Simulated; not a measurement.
# Ti2Sb: a trial structure relaxed, part 2 of 3

Where does Ti2Sb go from the start given, structure listed in a database for this formula (I4/mmm, No. 139)?

DFT PBE, scalar-relativistic, plane waves, PAW. The steps go on from the part before.

## 3. Relaxing cell and atoms

input.yaml reads:

```yaml
crystal:
  lattice:
    - [-1.960377331, 1.960377331, 7.3682418652]
    - [1.960377331, -1.960377331, 7.3682418652]
    - [1.960377331, 1.960377331, -7.3682418652]
  atoms:
    - { symbol: Ti, position: [0.17098097, 0.17098097, 0.0] }
    - { symbol: Ti, position: [0.82901904, 0.82901904, 0.0] }
    - { symbol: Ti, position: [0.5, 0.0, 0.5] }
    - { symbol: Ti, position: [0.0, 0.5, 0.5] }
    - { symbol: Sb, position: [0.35965668, 0.35965668, 0.0] }
    - { symbol: Sb, position: [0.64034332, 0.64034332, 0.0] }
basis:
  ecutwfc: 420
kpoints:
  mp_grid: { grid: [14, 14, 14] }
hamiltonian:
  xc: pbe
scf:
  occupations: { method: gaussian, width: 0.1 }
output:
  forces: true
  stress: true
  eigenvalues: true
relax:
  adjacent_minimum: "off"
  f_tol: 0.01
  max_steps: 80
  cell: { stress_tol: 0.05 }
```

The run is started by

```console
$ dft run input.yaml --threads 1 --pin off --max-ram 2560MiB --backend cpu --events-out ev --progress --plain --runs-dir out
```

The program printed:

```text
Warning: RAYON_NUM_THREADS=1 ignored (pool sized by the plan → 1); use --threads N
basis.fft_grid_basis auto: the FFT boxes are laid along the combinations [[1, 0, 1], [0, 1, 1], [0, 0, 1]] of the cell's own vectors, 3.921, 3.921 and 7.873 Å long. The dense box has 27×27×54 points. Along the cell's own vectors, as sized, it would have 54×54×54, 4.00 times as many. Of the 16 symmetry operations that the crystal satisfies within crystal.symmetry.tolerance (time reversal apart; of a slab, those that keep its plane) the dense box along the cell's own vectors carries 16, and the one as laid loses 12 of those. basis.fft_grid_basis: typed keeps the cell's own vectors: state it where this run's energies or levels are differenced outside the engine with another run's, or held beside a run that keeps those vectors.
Engine: dft, x86_64-unknown-linux-gnu
Pseudopotentials: kind: paw
Pseudopotential: Ti, paw, valence charge 12, recommended cutoff 420 eV (normal), Ti.paw
Pseudopotential: Sb, paw, valence charge 15, recommended cutoff 420 eV (normal), Sb.paw
Functional definition: PBE
  parameter kappa = 0.804
  parameter beta = 0.06672455060314922
  exchange = pbe_x(kappa = kappa, mu = beta*pi^2/3)
  correlation = pbe_c(beta = beta)
Crystal: 6 atoms, lattice volume = 113.267 Å³
Basis set: ecut = 420 eV, 2245 PW (Γ), FFT grids on a1+a3, a2+a3, a3, exchange–correlation on 54×54×108 points (8 copies of the dense FFT grid, shifted against one another)
Bands: 47, of which v1, the nominal top of the filled ones, is band 39 counted from 1 (38 counted from 0)
Symmetry: 16 space group operations
Space group: I4/mmm (ITA 139), of the structure as read, at distance tolerance 4.8e-5 Å
k-points: 244 of 2744
Non-local potential: Ti, projectors of the file, l = 0: 3, l = 1: 2, l = 2: 3, l = 3: 1
Non-local potential: Sb, projectors of the file, l = 0: 2, l = 1: 2, l = 2: 2, l = 3: 2
PAW form: soft (Blöchl's): semilocal exchange-correlation on the pseudo side does not see the compensation charge
PAW one-centre angular grid: Ti, 590 points (default); XC on 64 Gauss nodes
PAW one-centre angular grid: Sb, 590 points (default); XC on 64 Gauss nodes
Initial density: superposition of atomic densities (neutral atoms: chi_scale 0, normalization atom), corrected by the library's trained network
Initial wavefunctions: pseudopotential atomic-orbital guess
Functional: x = pbe(κ = 0.804, μ = 0.2195149727645171), c = pbe(β = 0.06672455060314922)
SCF iter   1: F=—  HF=-22970.504233 eV  |F-HF|=—  |Δ(HF+E_count)|=         —  Δρ=8.38e-3  dr2=2.79e-1  ethr=1.77e-3  ⟨swp⟩=6.0  Hψ=46598  notcnv=0
preconditioner: auto → Kerker (q_TF=auto, 2.564 Å⁻¹)  [metal: Δε(μ)=0.002 eV  Ē_g=4.685 eV  σ=0.100 eV  W_gap=0.01  n_scr=34 (ndim 8)  ℏωp=17.8 eV  f_vac=0.000  D(μ)=5.47/eV (n_scr^D=50)]
SCF iter   2: F=—  HF=-22970.492879 eV  |F-HF|=—  |Δ(HF+E_count)|=   1.14e-2  Δρ=3.22e-3  dr2=4.95e-2  ethr=3.57e-4  ⟨swp⟩=1.0  Hψ=13442  notcnv=0  defer=11
SCF iter   3: F=—  HF=-22970.490802 eV  |F-HF|=—  |Δ(HF+E_count)|=   2.08e-3  Δρ=6.26e-4  dr2=4.83e-4  ethr=6.35e-5  ⟨swp⟩=2.0  Hψ=11724  notcnv=0  defer=12
SCF iter   4: F=—  HF=-22970.490804 eV  |F-HF|=—  |Δ(HF+E_count)|=   1.87e-6  Δρ=1.36e-4  dr2=6.86e-5  ethr=6.20e-7  ⟨swp⟩=2.0  Hψ=13746  notcnv=0  defer=12
SCF iter   5: F=—  HF=-22970.490867 eV  |F-HF|=—  |Δ(HF+E_count)|=   6.35e-5  Δρ=4.82e-5  dr2=3.58e-6  ethr=8.79e-8  ⟨swp⟩=2.7  Hψ=17992  notcnv=0  defer=16
SCF iter   6: F=—  HF=-22970.490866 eV  |F-HF|=—  |Δ(HF+E_count)|=   1.13e-6  Δρ=1.60e-5  dr2=3.74e-7  ethr=4.59e-9  ⟨swp⟩=2.0  Hψ=17050  notcnv=0  defer=16
SCF iter   7: F=-22970.490866 eV  HF=-22970.490866 eV  |F-HF|=1.96e-8  |Δ(HF+E_count)|=   4.02e-8  Δρ=4.62e-6  dr2=3.27e-8  ethr=1.28e-10  ⟨swp⟩=10.7  Hψ=45752  notcnv=0
SCF 1 converged in 7 iterations: F = -22970.490866 eV  dr2 = 3.27e-8
relax step   1: F+E_penalty+E_count = -22970.49086626 eV  Δ(F+E_penalty+E_count) = +0.000e0 eV  max|allowed force component| = 5.082e-2 eV/Å  Δτ_max = 0.0000 Å  P = +0.861 GPa  Ω = 113.267 Å³  (7 SCF iters, dr2 threshold 1.00e-7 eV, accepted)
Crystal: 6 atoms, lattice volume = 115.491 Å³
Basis set: ecut = 420 eV, 2269 PW (Γ), FFT grids on a1+a3, a2+a3, a3, exchange–correlation on 54×54×108 points (8 copies of the dense FFT grid, shifted against one another)
Initial density: handed on by an earlier stage of this run
Initial wavefunctions: those handed on with the density
iter 1 solved again at ethr=3.12e-4 eV; its pass at ethr=3.10e-3 eV (dr2=2.44e-1 eV) is discarded
SCF iter   1: F=—  HF=-22970.500747 eV  |F-HF|=—  |Δ(HF+E_count)|=         —  Δρ=6.18e-3  dr2=2.45e-1  ethr=3.12e-4  ⟨swp⟩=1.0  Hψ=58253  notcnv=0
preconditioner: auto → Kerker (q_TF=auto, 2.556 Å⁻¹)  [metal: Δε(μ)=0.001 eV  Ē_g=4.601 eV  σ=0.100 eV  W_gap=0.01  n_scr=34 (ndim 8)  ℏωp=17.6 eV  f_vac=0.000  D(μ)=6.23/eV (n_scr^D=50)]
SCF iter   2: F=—  HF=-22970.491420 eV  |F-HF|=—  |Δ(HF+E_count)|=   9.33e-3  Δρ=2.61e-3  dr2=5.74e-2  ethr=3.12e-4  ⟨swp⟩=1.0  Hψ=11468  notcnv=0
SCF iter   3: F=—  HF=-22970.487405 eV  |F-HF|=—  |Δ(HF+E_count)|=   4.01e-3  Δρ=5.89e-4  dr2=1.79e-3  ethr=7.36e-5  ⟨swp⟩=1.3  Hψ=11611  notcnv=0
SCF iter   4: F=—  HF=-22970.487153 eV  |F-HF|=—  |Δ(HF+E_count)|=   2.52e-4  Δρ=1.74e-4  dr2=6.77e-5  ethr=2.30e-6  ⟨swp⟩=2.0  Hψ=14302  notcnv=0
SCF iter   5: F=—  HF=-22970.487184 eV  |F-HF|=—  |Δ(HF+E_count)|=   3.14e-5  Δρ=5.22e-5  dr2=8.24e-6  ethr=8.68e-8  ⟨swp⟩=2.1  Hψ=14004  notcnv=0
SCF iter   6: F=-22970.487183 eV  HF=-22970.487183 eV  |F-HF|=1.83e-7  |Δ(HF+E_count)|=   8.97e-7  Δρ=1.46e-5  dr2=3.15e-7  ethr=7.69e-10  ⟨swp⟩=6.6  Hψ=50452  notcnv=0
SCF 2 converged in 6 iterations: F = -22970.487183 eV  dr2 = 3.15e-7
relax step   2: F+E_penalty+E_count = -22970.48718327 eV  Δ(F+E_penalty+E_count) = +3.683e-3 eV  max|allowed force component| = 3.387e-2 eV/Å  Δτ_max = 0.0206 Å  P = -1.340 GPa  Ω = 115.491 Å³  energy of the carried Pulay correction = -4.270e-4 eV  (6 SCF iters, dr2 threshold 6.00e-7 eV, rejected (line search))
Crystal: 6 atoms, lattice volume = 114.150 Å³
iter 1 solved again at ethr=8.30e-5 eV; its pass at ethr=3.10e-3 eV (dr2=6.47e-2 eV) is discarded
SCF iter   1: F=—  HF=-22970.497560 eV  |F-HF|=—  |Δ(HF+E_count)|=         —  Δρ=3.20e-3  dr2=6.46e-2  ethr=8.30e-5  ⟨swp⟩=1.0  Hψ=54755  notcnv=0
preconditioner: auto → Kerker (q_TF=auto, 2.561 Å⁻¹)  [metal: Δε(μ)=0.001 eV  Ē_g=4.634 eV  σ=0.100 eV  W_gap=0.01  n_scr=34 (ndim 8)  ℏωp=17.7 eV  f_vac=0.000  D(μ)=5.62/eV (n_scr^D=50)]
SCF iter   2: F=—  HF=-22970.494937 eV  |F-HF|=—  |Δ(HF+E_count)|=   2.62e-3  Δρ=1.32e-3  dr2=1.51e-2  ethr=8.29e-5  ⟨swp⟩=1.0  Hψ=11476  notcnv=0
SCF iter   3: F=—  HF=-22970.493820 eV  |F-HF|=—  |Δ(HF+E_count)|=   1.12e-3  Δρ=3.31e-4  dr2=4.77e-4  ethr=1.93e-5  ⟨swp⟩=1.4  Hψ=11642  notcnv=0
SCF iter   4: F=—  HF=-22970.493740 eV  |F-HF|=—  |Δ(HF+E_count)|=   7.95e-5  Δρ=8.26e-5  dr2=1.41e-5  ethr=6.12e-7  ⟨swp⟩=2.0  Hψ=14447  notcnv=0
SCF iter   5: F=—  HF=-22970.493799 eV  |F-HF|=—  |Δ(HF+E_count)|=   5.90e-5  Δρ=3.10e-5  dr2=2.43e-6  ethr=1.81e-8  ⟨swp⟩=2.0  Hψ=14761  notcnv=0
SCF iter   6: F=—  HF=-22970.493798 eV  |F-HF|=—  |Δ(HF+E_count)|=   1.11e-6  Δρ=1.21e-5  dr2=1.95e-7  ethr=3.11e-9  ⟨swp⟩=3.0  Hψ=21098  notcnv=0
SCF iter   7: F=—  HF=-22970.493798 eV  |F-HF|=—  |Δ(HF+E_count)|=   5.45e-8  Δρ=4.27e-6  dr2=3.44e-8  ethr=2.51e-10  ⟨swp⟩=2.4  Hψ=19920  notcnv=0
SCF iter   8: F=—  HF=-22970.493798 eV  |F-HF|=—  |Δ(HF+E_count)|=   2.40e-9  Δρ=1.32e-6  dr2=1.76e-9  ethr=4.41e-11  ⟨swp⟩=2.7  Hψ=20020  notcnv=0
SCF iter   9: F=—  HF=-22970.493798 eV  |F-HF|=—  |Δ(HF+E_count)|=  3.17e-10  Δρ=3.62e-7  dr2=3.91e-10  ethr=2.25e-12  ⟨swp⟩=2.0  Hψ=19046  notcnv=0
SCF iter  10: F=-22970.493798 eV  HF=-22970.493798 eV  |F-HF|=7.28e-12  |Δ(HF+E_count)|=  3.64e-12  Δρ=7.74e-8  dr2=8.09e-12  ethr=1.00e-12  ⟨swp⟩=4.1  Hψ=39066  notcnv=0
the search or the solves at the SCF's close seem to have found levels that the self-consistency loop had missed (the run counts 1). By its estimate they hold under 1e-12 electrons; where the run keeps them, the occupations were computed again with them
SCF 3 converged in 10 iterations: F = -22970.493798 eV  dr2 = 8.09e-12
relax step   3: F+E_penalty+E_count = -22970.49379831 eV  Δ(F+E_penalty+E_count) = -2.932e-3 eV  max|allowed force component| = 3.410e-3 eV/Å  Δτ_max = 0.0104 Å  P = -0.047 GPa  Ω = 114.150 Å³  energy of the carried Pulay correction = -1.706e-4 eV  (10 SCF iters, accepted)
Crystal: 6 atoms, lattice volume = 114.108 Å³
iter 1 solved again at ethr=3.91e-7 eV; its pass at ethr=3.10e-3 eV (dr2=3.05e-4 eV) is discarded
SCF iter   1: F=—  HF=-22970.493808 eV  |F-HF|=—  |Δ(HF+E_count)|=         —  Δρ=2.38e-4  dr2=3.13e-4  ethr=3.91e-7  ⟨swp⟩=2.6  Hψ=54066  notcnv=0
preconditioner: auto → Kerker (q_TF=auto, 2.561 Å⁻¹)  [metal: Δε(μ)=0.005 eV  Ē_g=4.639 eV  σ=0.100 eV  W_gap=0.03  n_scr=34 (ndim 8)  ℏωp=17.7 eV  f_vac=0.000  D(μ)=5.82/eV (n_scr^D=50)]
SCF iter   2: F=—  HF=-22970.493805 eV  |F-HF|=—  |Δ(HF+E_count)|=   3.00e-6  Δρ=1.15e-4  dr2=8.23e-5  ethr=3.91e-7  ⟨swp⟩=1.0  Hψ=11478  notcnv=0
SCF iter   3: F=—  HF=-22970.493854 eV  |F-HF|=—  |Δ(HF+E_count)|=   4.89e-5  Δρ=2.62e-5  dr2=3.52e-6  ethr=1.05e-7  ⟨swp⟩=1.4  Hψ=11660  notcnv=0
SCF iter   4: F=—  HF=-22970.493843 eV  |F-HF|=—  |Δ(HF+E_count)|=   1.06e-5  Δρ=9.76e-6  dr2=1.75e-7  ethr=4.51e-9  ⟨swp⟩=2.0  Hψ=14244  notcnv=0
SCF iter   5: F=—  HF=-22970.493843 eV  |F-HF|=—  |Δ(HF+E_count)|=   3.02e-8  Δρ=3.72e-6  dr2=1.57e-8  ethr=2.25e-10  ⟨swp⟩=2.0  Hψ=19768  notcnv=0
SCF iter   6: F=-22970.493843 eV  HF=-22970.493843 eV  |F-HF|=1.26e-9  |Δ(HF+E_count)|=   2.37e-9  Δρ=1.20e-6  dr2=2.18e-9  ethr=1.65e-11  ⟨swp⟩=5.5  Hψ=37042  notcnv=0
SCF 4 converged in 6 iterations: F = -22970.493843 eV  dr2 = 2.18e-9
relax step   4: F+E_penalty+E_count = -22970.49384310 eV  Δ(F+E_penalty+E_count) = -4.479e-5 eV  max|allowed force component| = 2.322e-3 eV/Å  Δτ_max = 0.0019 Å  P = -0.015 GPa  Ω = 114.108 Å³  energy of the carried Pulay correction = -1.624e-4 eV  (6 SCF iters, dr2 threshold 1.29e-8 eV, accepted)
Initial wavefunctions: pseudopotential atomic-orbital guess (no wavefunctions were taken with the density)
iter 1 solved again at ethr=1.15e-7 eV; its pass at ethr=3.10e-3 eV (dr2=8.95e-5 eV) is discarded
SCF iter   1: F=—  HF=-22970.493914 eV  |F-HF|=—  |Δ(HF+E_count)|=         —  Δρ=8.38e-5  dr2=1.78e-7  ethr=1.15e-7  ⟨swp⟩=4.0  Hψ=75411  notcnv=0
preconditioner: auto → Kerker (q_TF=auto, 2.561 Å⁻¹)  [metal: Δε(μ)=0.004 eV  Ē_g=4.640 eV  σ=0.100 eV  W_gap=0.02  n_scr=34 (ndim 8)  ℏωp=17.7 eV  f_vac=0.000  D(μ)=5.81/eV (n_scr^D=50)]
SCF iter   2: F=—  HF=-22970.493993 eV  |F-HF|=—  |Δ(HF+E_count)|=   7.88e-5  Δρ=4.25e-5  dr2=4.52e-8  ethr=2.29e-10  ⟨swp⟩=2.3  Hψ=19194  notcnv=0
SCF iter   3: F=—  HF=-22970.494000 eV  |F-HF|=—  |Δ(HF+E_count)|=   6.82e-6  Δρ=1.45e-6  dr2=1.14e-9  ethr=5.80e-11  ⟨swp⟩=1.0  Hψ=11469  notcnv=0
SCF iter   4: F=—  HF=-22970.494000 eV  |F-HF|=—  |Δ(HF+E_count)|=   6.12e-9  Δρ=2.72e-7  dr2=1.83e-10  ethr=1.46e-12  ⟨swp⟩=1.8  Hψ=12010  notcnv=0
iter 5 did not close the SCF: its close was put off for the readings that it lacked (scf_convergence_deferred on its scf_iter line)
SCF iter   5: F=-22970.494000 eV  HF=-22970.494000 eV  |F-HF|=1.46e-11  |Δ(HF+E_count)|=  1.09e-11  Δρ=8.67e-8  dr2=2.21e-11  ethr=1.00e-12  ⟨swp⟩=1.0  Hψ=11468  notcnv=0
iter 6 did not close the SCF: its close was put off for the readings that it lacked (scf_convergence_deferred on its scf_iter line)
SCF iter   6: F=-22970.494000 eV  HF=-22970.494000 eV  |F-HF|=0.00e0  |Δ(HF+E_count)|=  3.64e-12  Δρ=4.02e-8  dr2=1.96e-12  ethr=1.00e-12  ⟨swp⟩=1.0  Hψ=11468  notcnv=0
iter 7 did not close the SCF: its close was put off for the readings that it lacked (scf_convergence_deferred on its scf_iter line)
SCF iter   7: F=-22970.494000 eV  HF=-22970.494000 eV  |F-HF|=3.64e-12  |Δ(HF+E_count)|=  3.64e-12  Δρ=7.07e-9  dr2=5.32e-14  ethr=1.00e-12  ⟨swp⟩=1.0  Hψ=11468  notcnv=0
iter 8 did not close the SCF: its close was put off for the readings that it lacked (scf_convergence_deferred on its scf_iter line)
SCF iter   8: F=-22970.494000 eV  HF=-22970.494000 eV  |F-HF|=7.28e-12  |Δ(HF+E_count)|=    0.00e0  Δρ=2.19e-9  dr2=7.21e-15  ethr=1.00e-12  ⟨swp⟩=1.0  Hψ=11468  notcnv=0
SCF iter   9: F=-22970.494000 eV  HF=-22970.494000 eV  |F-HF|=7.28e-12  |Δ(HF+E_count)|=  3.64e-12  Δρ=6.86e-10  dr2=1.72e-15  ethr=1.00e-12  ⟨swp⟩=2.1  Hψ=25234  notcnv=0
SCF 5 converged in 9 iterations: F = -22970.494000 eV  dr2 = 1.72e-15
relax step   5: F+E_penalty+E_count = -22970.49399970 eV  Δ(F+E_penalty+E_count) = -1.566e-4 eV  max|allowed force component| = 2.347e-3 eV/Å  Δτ_max = 0.0000 Å  P = -0.016 GPa  Ω = 114.108 Å³  stress off target by 2.86e-2 GPa  SCF on the basis re-selected at this cell (its energy is not comparable with the rows above)  (9 SCF iters)
basis re-selected at this cell: Δ(F+E_penalty+E_count) = -1.566e-4 eV, ΔP = -0.001 GPa vs the last step (what re-selecting the basis moved, of the pressure what is left beyond the Pulay correction that the steps carried, after the strain that the cell walked since its last selection, with what the two solves' SCF thresholds leave and, on support functions, any second-order correction that the steps lacked; it is no measure of the basis error at this ecutwfc). This SCF's stress stands 2.86e-2 GPa from its target on what of the cell is left free (relax.cell.stress_tol is 5.00e-2 GPa) and its largest allowed force component is 2.35e-3 eV/Å (relax.f_tol is 1.00e-2 eV/Å): within both
SCF converged after 9 iterations
Free energy (F): -22970.494000 eV
Harris-Foulkes:  -22970.494000 eV  (|F-HF|=7.28e-12)
Internal energy: -22970.464963 eV  (E = F + TS)
E sigma→0 (E₀):  -22970.479482 eV
Entropy (-TS):   -0.029036 eV (-4.839 meV/atom)
Fermi energy:    13.877480 eV
--- Per-component energies (eV) ---
  E_band       = -835.430897
  E_kinetic    = 1510.122927
  E_local      = -6052.950215  (includes V_loc(G=0)·N_el)
  E_nonlocal   = 765.535349
  E_hartree    = 2655.945422
  E_xc         = -669.643154
  E_vxc        = -684.622631  (∫ρ·V_xc dr)
  E_paw        = -13348.880722  (= ΣΔE_a)
  E_vpaw       = -1685.407646  (= ΣTr[D̂ρ^β])
  E_aug_tail   = 0.000476  (compensation charges beyond the density's cutoff)
  E_ewald      = -7830.595047
  E_smearing   = -0.029036  (= −TS)
  E_closure    = -0.000000  (closes the sum)
  Σ components = -22970.494000   (vs F -22970.494000, Δ=0.00e0)
--- Forces (eV/Å), atoms counted from 1 ---
  atom   1  Ti    -0.00000000     0.00000000     0.00027033
  atom   2  Ti    -0.00000000    -0.00000000    -0.00027033
  atom   3  Ti    -0.00000000     0.00000000     0.00000000
  atom   4  Ti    -0.00000000    -0.00000000    -0.00000000
  atom   5  Sb     0.00000000    -0.00000000     0.00234711
  atom   6  Sb     0.00000000     0.00000000    -0.00234711
  max |Σ_I F_I| component: 2.17e-18 eV/Å
--- Stress (GPa, compression-positive) ---
       -0.028579      -0.000000       0.000000
       -0.000000      -0.028579      -0.000000
        0.000000       0.000000       0.009082
  P = ⅓ Tr σ = -0.0160 GPa (-0.160 kbar)
--- Band table (eV; the first three rows and the last of 244) ---
  k-point 0: bands = ["-43.3319", "-43.3266", "-42.6934", "-42.5543", "-19.6942", "-19.6942", "-19.6756", "-19.6756", "-19.4559", "-19.4421", "-19.1306", "-19.1306", "-19.0603", "-18.9466", "-18.6275", "-18.6275", "-14.9863", "-14.9851", "-14.9714", "-14.9666", "-14.9664", "-14.9660", "-14.9570", "-14.9570", "-14.9463", "-14.9463", "2.4620", "3.6613", "8.1768", "11.4810", "11.5732", "11.6361", "11.6361", "12.5343", "12.7127", "12.7127", "12.9215", "12.9408", "12.9637", "13.7911", "13.7911", "14.1914", "14.5669", "14.9793", "16.0733", "16.2148", "16.2148"]
  k-point 1: bands = ["-43.3317", "-43.3266", "-42.6899", "-42.5577", "-19.6955", "-19.6954", "-19.6788", "-19.6761", "-19.4553", "-19.4414", "-19.1352", "-19.1060", "-19.0578", "-18.9497", "-18.6548", "-18.6245", "-14.9849", "-14.9838", "-14.9700", "-14.9658", "-14.9657", "-14.9653", "-14.9566", "-14.9563", "-14.9469", "-14.9467", "2.5495", "3.7158", "8.2655", "11.3928", "11.4074", "11.4387", "11.5206", "12.0629", "12.3937", "12.7008", "12.9449", "13.0838", "13.5397", "13.6135", "13.8737", "14.3574", "14.7509", "14.9857", "16.0665", "16.1395", "16.1457"]
  k-point 2: bands = ["-43.3310", "-43.3268", "-42.6802", "-42.5672", "-19.6988", "-19.6983", "-19.6873", "-19.6776", "-19.4537", "-19.4397", "-19.1484", "-19.0509", "-19.0367", "-18.9583", "-18.7302", "-18.6158", "-14.9819", "-14.9814", "-14.9663", "-14.9637", "-14.9632", "-14.9631", "-14.9556", "-14.9547", "-14.9489", "-14.9479", "2.8009", "3.8633", "8.5217", "10.8181", "10.9949", "11.0658", "11.3460", "11.3987", "12.1646", "12.9316", "13.0091", "13.2714", "13.4179", "14.0744", "14.1004", "14.6431", "14.9352", "15.0533", "15.9208", "15.9799", "16.0273"]
  k-point 243: bands = ["-43.3317", "-43.3268", "-42.6934", "-42.5543", "-19.6955", "-19.6955", "-19.6741", "-19.6741", "-19.4719", "-19.4230", "-19.1308", "-19.1308", "-19.0636", "-18.9466", "-18.6275", "-18.6275", "-14.9862", "-14.9852", "-14.9724", "-14.9719", "-14.9650", "-14.9610", "-14.9549", "-14.9549", "-14.9483", "-14.9483", "2.9155", "3.0288", "9.1618", "10.2753", "11.4868", "11.5768", "11.5768", "12.2328", "12.7881", "12.7881", "12.9821", "13.4411", "13.4523", "13.9857", "13.9857", "14.0868", "14.5411", "14.6580", "15.4053", "15.4053", "15.8022"]
--- Relaxed structure (4 steps of the walk, 3 accepted, 1 SCFs on fresh bases) ---
  F+E_penalty+E_count = -22970.49399970 eV   max|allowed force component| = 2.347e-3 eV/Å   (the final SCF, on the basis selected at the relaxed cell)
  cell:  # Å, volume = 114.1077 Å³
    - [-1.96280374407706, 1.96280374407706, 7.404594380099969]
    - [1.96280374407706, -1.96280374407706, 7.404594380099969]
    - [1.96280374407706, 1.96280374407706, -7.404594380099969]
  atoms:
    - { symbol: Ti, position: [0.17181122320453002, 0.17181122320453002, 1.889606551479443e-36] }
    - { symbol: Ti, position: [0.8281887767954703, 0.8281887767954703, 4.570843251074453e-36] }
    - { symbol: Ti, position: [0.5000000000000001, 1.205414311784426e-16, 0.5] }
    - { symbol: Ti, position: [1.205414311784426e-16, 0.5000000000000001, 0.5] }
    - { symbol: Sb, position: [0.3602853995546758, 0.3602853995546758, 1.618415955582497e-36] }
    - { symbol: Sb, position: [0.6397146004453242, 0.6397146004453242, 2.92322879696987e-36] }
```

It took 9.2 min on 1 thread of Intel Xeon Platinum 8259CL at 2.50GHz (Skylake/Cascade Lake), shared host; peak memory 1.1 GiB.

The steps of the relaxation:

| step | energy from step 1 (eV/cell) | largest force component (eV/Å) | pressure (GPa) | volume (Å³) |
| --- | --- | --- | --- | --- |
| 1 | 0.0000 | 0.0508 | 0.86 | 113.27 |
| 2 | 0.0037 | 0.0339 | -1.34 | 115.49 |
| 3 | -0.0029 | 0.0034 | -0.05 | 114.15 |
| 4 | -0.0030 | 0.0023 | -0.01 | 114.11 |
| 5 | -0.0031 | 0.0023 | -0.02 | 114.11 |

Step 1 is the start. Step 5 repeats the geometry before it on a plane-wave basis chosen anew for that cell, so its energy need not be comparable with the rows above. Step 2 was tried and not accepted.

Lengths and angles in the start's conventional setting:

|  | before | after | change |
| --- | --- | --- | --- |
| a (Å) | 3.921 | 3.926 | +0.1 % |
| b (Å) | 3.921 | 3.926 | +0.1 % |
| c (Å) | 14.736 | 14.809 | +0.5 % |
| volume (Å³/atom) | 18.88 | 19.02 | +0.7 % |
| shortest distance (Å) | 2.772 | 2.776 | +0.1 % |
| space group (0.01 Å) | I4/mmm | I4/mmm | same |

Forces and stress were held to the start's 16 operations: a distortion of lower symmetry was not tested.

(Continued in part 3 of 3.)
